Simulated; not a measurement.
# Cu(PH3)H (CuPH4): a spread of methods and bases

How do the results and run time of Cu(PH3)H (CuPH4) respond when the settings are drawn wide?

Computed with an electronic-structure code, Gaussian basis. Level: the settings change from run to run.

### 1 The relaxed structure

The structure was relaxed beforehand with PBE0-D4 in a triple-zeta def2 set.

6 atoms, charge 0, spin multiplicity 1.

Atoms are counted from 1 here; the program's logs count them from 0.

Bond lengths: Cu1–P2 2.219 Å, Cu1–H6 1.524 Å, P2–H3 1.411 Å, P2–H4 1.411 Å, P2–H5 1.411 Å. Angles: P2–Cu1–H6 179.9°, Cu1–P2–H3 119.6°, Cu1–P2–H4 119.6°, Cu1–P2–H5 119.8°, H3–P2–H4 97.6°, H3–P2–H5 97.6°, H4–P2–H5 97.6°.

### 2 B2GP-PLYP/cc-pVDZ

Set apart from the defaults: charge -1, multiplicity 2, density fitting with def2-universal-jkfit.

The input, in.yaml:

```yaml
crystal:
  periodic: [false, false, false]
  atoms:
    - {symbol: Cu, position_ang: [0.000867, 0.009621, -1.574449]}
    - {symbol: P, position_ang: [0.000283, -0.002739, 0.644144]}
    - {symbol: H, position_ang: [0.796811, -0.939182, 1.337180]}
    - {symbol: H, position_ang: [-1.205822, -0.232150, 1.340105]}
    - {symbol: H, position_ang: [0.407812, 1.148634, 1.351218]}
    - {symbol: H, position_ang: [0.000049, 0.015817, -3.098196]}
basis:
  gaussian: {orbitals: cc-pVDZ, fitting: {mean_field: def2-universal-jkfit}}
total_charge: -1
magnetization: {spin_polarized: true, initial_magnetization: 1}
hamiltonian: {xc: {name: B2GP-PLYP}}
scf: {omitted_lower_state_checks: [starts]}
output: {forces: true}
```

Command:

```sh
dft run in.yaml --threads 4 --pin off --events-out ev --progress --plain --max-ram 3916MiB
```

The log of the run (excerpt; [...] marks lines left out):

```text
Functional definition: B2GP-PLYP
  name "B2GP-PLYP"
  cite "Karton, Tarnopolsky, Lamère, Schatz & Martin, J. Phys. Chem. A 112, 12868 (2008) doi:10.1021/jp801805p"
  cite "Becke, Phys. Rev. A 38, 3098 (1988) doi:10.1103/PhysRevA.38.3098"
  cite "Lee, Yang & Parr, Phys. Rev. B 37, 785 (1988) doi:10.1103/PhysRevB.37.785"
[...]
464 factors; integrals over basis functions are off by at most 3.6e-1 eV
[...]
mean field -53970.49715485 eV, -1983.3791879238 hartree, gradient 8.9e-10 eV, S^2 0.758131; 0 other end points of the search recorded, 0 dependent functions left out
10 core orbitals not correlated: weight in the atoms' cores, before any rotation towards them, 1.000 or more for the frozen orbitals, at most 0.000 for the correlated occupied ones
reference -53970.49726845 eV, -1983.3791920985 hartree; 15, 14 occupied and 56, 57 virtual orbitals, 464 factors
second order -27.94193897 eV of doubles, -0.00000000 eV of singles
[...]
Total energy: -53980.55636648 eV, -1983.7488571328 hartree
Atom 0 at     0.000867     0.009621    -1.574449 Å, force     0.051484    -0.181042     0.259953 eV/Å
Atom 1 at     0.000283    -0.002739     0.644144 Å, force     0.132005    -0.599366    -2.103828 eV/Å
Atom 2 at     0.796811    -0.939182     1.337180 Å, force     0.289427    -0.064082     0.138961 eV/Å
Atom 3 at    -1.205822    -0.232150     1.340105 Å, force    -0.473201     0.275896     0.620912 eV/Å
Atom 4 at     0.407812     1.148634     1.351218 Å, force     0.007522     0.565845     1.048986 eV/Å
Atom 5 at     0.000049     0.015817    -3.098196 Å, force    -0.007238     0.002750     0.035016 eV/Å
Dipole moment:    -0.008429    -0.003313     1.339665 e Å
Checks for a lower state left out: starts
```

Run time: 6 s. Hardware: 4 threads of Intel Xeon 6975P-C, shared host.

Largest force 2.192 eV/Å, ⟨S²⟩ 0.758.

### 3 r2SCANh/def2-mTZVP

Set apart from the defaults: coordinates scaled by 1.25, D3(BJ) with three-body dispersion, relativity set to none.

The input, in.yaml:

```yaml
crystal:
  periodic: [false, false, false]
  atoms:
    - {symbol: Cu, position_ang: [0.001084, 0.012027, -1.968062]}
    - {symbol: P, position_ang: [0.000354, -0.003424, 0.805180]}
    - {symbol: H, position_ang: [0.996014, -1.173978, 1.671474]}
    - {symbol: H, position_ang: [-1.507278, -0.290188, 1.675131]}
    - {symbol: H, position_ang: [0.509765, 1.435792, 1.689022]}
    - {symbol: H, position_ang: [0.000062, 0.019771, -3.872745]}
basis:
  gaussian: {orbitals: def2-mTZVP}
hamiltonian: {xc: {name: r2SCANh}, dispersion: d3bjatm, pseudopotentials: {relativity: none}}
output: {forces: true}
```

Launched as before.

The log of the run (excerpt; [...] marks lines left out):

```text
Functional definition: r2SCANh
  name "r2SCANh"
  cite "Bursch, Neugebauer, Ehlert & Grimme, J. Chem. Phys. 156, 134105 (2022) doi:10.1063/5.0086040"
  cite "Furness, Kaplan, Ning, Perdew & Sun, J. Phys. Chem. Lett. 11, 8208 (2020) doi:10.1021/acs.jpclett.0c02405"
  cite "Furness, Kaplan, Ning, Perdew & Sun, J. Phys. Chem. Lett. 11, 9248 (2020) doi:10.1021/acs.jpclett.0c03077"
  parent r2scan
[...]
688 factors; integrals over basis functions are off by at most 4.3e-4 eV
[...]
mean field -53989.09099116 eV, -1984.0624988050 hartree, gradient 2.8e-5 eV, S^2 0.000000; 0 other end points of the search recorded, 0 dependent functions left out
[...]
reference -53989.09100574 eV, -1984.0624993406 hartree; 24, 24 occupied and 43, 43 virtual orbitals, 688 factors
Total energy: -53989.12025164 eV, -1984.0635741078 hartree
Atom 0 at     0.001084     0.012027    -1.968062 Å, force    -0.001596     0.003245    -1.235153 eV/Å
Atom 1 at     0.000354    -0.003424     0.805180 Å, force    -0.004512    -0.026574     3.569682 eV/Å
Atom 2 at     0.996014    -1.173978     1.671474 Å, force    -1.985285     2.332386    -1.531663 eV/Å
Atom 3 at    -1.507278    -0.290188     1.675131 Å, force     3.005694     0.570364    -1.538900 eV/Å
Atom 4 at     0.509765     1.435792     1.689022 Å, force    -1.015656    -2.870280    -1.566769 eV/Å
Atom 5 at     0.000062     0.019771    -3.872745 Å, force     0.001354    -0.009140     2.302802 eV/Å
Dipole moment:     0.000185    -0.005602     1.172303 e Å
```

Run time: 1.1 s. Hardware: 4 threads of Intel Xeon 6975P-C, shared host.

Largest force 3.570 eV/Å, dipole 5.63 D.

### 4 rPW86-PBE/6-31G

This run has atoms shaken by 0.08 Å, D3(BJ) with three-body dispersion, the search for lower states set to off.

The input, in.yaml:

```yaml
crystal:
  periodic: [false, false, false]
  atoms:
    - {symbol: Cu, position_ang: [0.005898, 0.190782, -1.441273]}
    - {symbol: P, position_ang: [-0.066161, -0.000016, 0.608528]}
    - {symbol: H, position_ang: [0.800031, -1.043173, 1.346624]}
    - {symbol: H, position_ang: [-1.194241, -0.144974, 1.345298]}
    - {symbol: H, position_ang: [0.382476, 1.248089, 1.314933]}
    - {symbol: H, position_ang: [-0.014668, 0.061559, -3.115977]}
basis:
  gaussian: {orbitals: 6-31G}
hamiltonian: {xc: {name: rPW86-PBE}, dispersion: d3bjatm}
scf: {lower_state_search: off}
```

Same command.

The log of the run (excerpt; [...] marks lines left out):

```text
Functional definition: rPW86-PBE
  name "rPW86-PBE"
  cite "Murray, Lee & Langreth, J. Chem. Theory Comput. 5, 2754 (2009) doi:10.1021/ct900365q"
  cite "Perdew, Burke & Ernzerhof, Phys. Rev. Lett. 77, 3865 (1996) doi:10.1103/PhysRevLett.77.3865"
  parent pbe
[...]
551 factors; integrals over basis functions are off by at most 3.2e-4 eV
[...]
mean field -54013.78859206 eV, -1984.9701188974 hartree, gradient 3.9e-6 eV, S^2 0.000000; 0 other end points of the search recorded, 0 dependent functions left out
reference -54013.78869655 eV, -1984.9701227371 hartree; 24, 24 occupied and 26, 26 virtual orbitals, 551 factors
Total energy: -54013.89301401 eV, -1984.9739563334 hartree
Checks for a lower state left out: stability, starts, cluster_reference, orbital_swaps, neighbouring_geometries, increment
```

It took 0.4 s on 4 threads of Intel Xeon 6975P-C, shared host.

### 5 PBE/def2-SVPD

This run has D3(BJ) dispersion, the search for lower states set to full.

The input, in.yaml:

```yaml
crystal:
  periodic: [false, false, false]
  atoms:
    - {symbol: Cu, position_ang: [0.000867, 0.009621, -1.574449]}
    - {symbol: P, position_ang: [0.000283, -0.002739, 0.644144]}
    - {symbol: H, position_ang: [0.796811, -0.939182, 1.337180]}
    - {symbol: H, position_ang: [-1.205822, -0.232150, 1.340105]}
    - {symbol: H, position_ang: [0.407812, 1.148634, 1.351218]}
    - {symbol: H, position_ang: [0.000049, 0.015817, -3.098196]}
basis:
  gaussian: {orbitals: def2-SVPD}
hamiltonian: {xc: {name: PBE}, dispersion: d3bj}
scf: {lower_state_search: full}
output: {forces: true}
```

Same command.

The log of the run (excerpt; [...] marks lines left out):

```text
Functional definition: PBE
  name "PBE"
  cite "Perdew, Burke & Ernzerhof, Phys. Rev. Lett. 77, 3865 (1996) doi:10.1103/PhysRevLett.77.3865"
  parent pbe
[...]
889 factors; their error is unknown
[...]
mean field -53974.08855335 eV, -1983.5111693844 hartree, gradient 5.4e-6 eV, S^2 0.000000; 2 other end points of the search recorded, 0 dependent functions left out
[...]
reference -53974.08860646 eV, -1983.5111713363 hartree; 24, 24 occupied and 66, 66 virtual orbitals, 889 factors
Total energy: -53974.18988343 eV, -1983.5148931963 hartree
Atom 0 at     0.000867     0.009621    -1.574449 Å, force    -0.000094    -0.000650     0.096773 eV/Å
Atom 1 at     0.000283    -0.002739     0.644144 Å, force     0.000241     0.004326    -0.777204 eV/Å
Atom 2 at     0.796811    -0.939182     1.337180 Å, force     0.238091    -0.279942     0.228022 eV/Å
Atom 3 at    -1.205822    -0.232150     1.340105 Å, force    -0.360405    -0.068609     0.229040 eV/Å
Atom 4 at     0.407812     1.148634     1.351218 Å, force     0.121935     0.344394     0.231394 eV/Å
Atom 5 at     0.000049     0.015817    -3.098196 Å, force     0.000231     0.000481    -0.008023 eV/Å
Dipole moment:     0.000099    -0.005398     1.100413 e Å
```

Run time: 1.7 s. Hardware: 4 threads of Intel Xeon 6975P-C, shared host.

Largest force 0.777 eV/Å, dipole 5.29 D.

### 6 The runs in one table

| level | charge | multiplicity | geometry | functions | energy (eV) | time |
| --- | --- | --- | --- | --- | --- | --- |
| B2GP-PLYP/cc-pVDZ | -1 | 2 | relaxed | 81 | -53980.556 | 6 s |
| r2SCANh/def2-mTZVP | 0 | 1 | scaled | 67 | -53989.120 | 1.1 s |
| rPW86-PBE/6-31G | 0 | 1 | shaken | 50 | -54013.893 | 0.4 s |
| PBE/def2-SVPD | 0 | 1 | relaxed | 90 | -53974.190 | 1.7 s |

### 7 Results

```
quantity                   value
    runs                       4
quickest  rPW86-PBE/6-31G, 0.4 s
 slowest  B2GP-PLYP/cc-pVDZ, 6 s
```

**Reading.** The runs differ in state or geometry as well as level, so their energies can't be set against each other. Run time spans a factor of 15, from rPW86-PBE/6-31G to B2GP-PLYP/cc-pVDZ. The jobs differ in tasks and options as well as level. At the PBE0-D4/def2-TZVP geometry and in the same state, the sound runs without point charges leave forces up to 0.78 eV/Å (PBE/def2-SVPD), against 3.6 eV/Å where the atoms were moved.
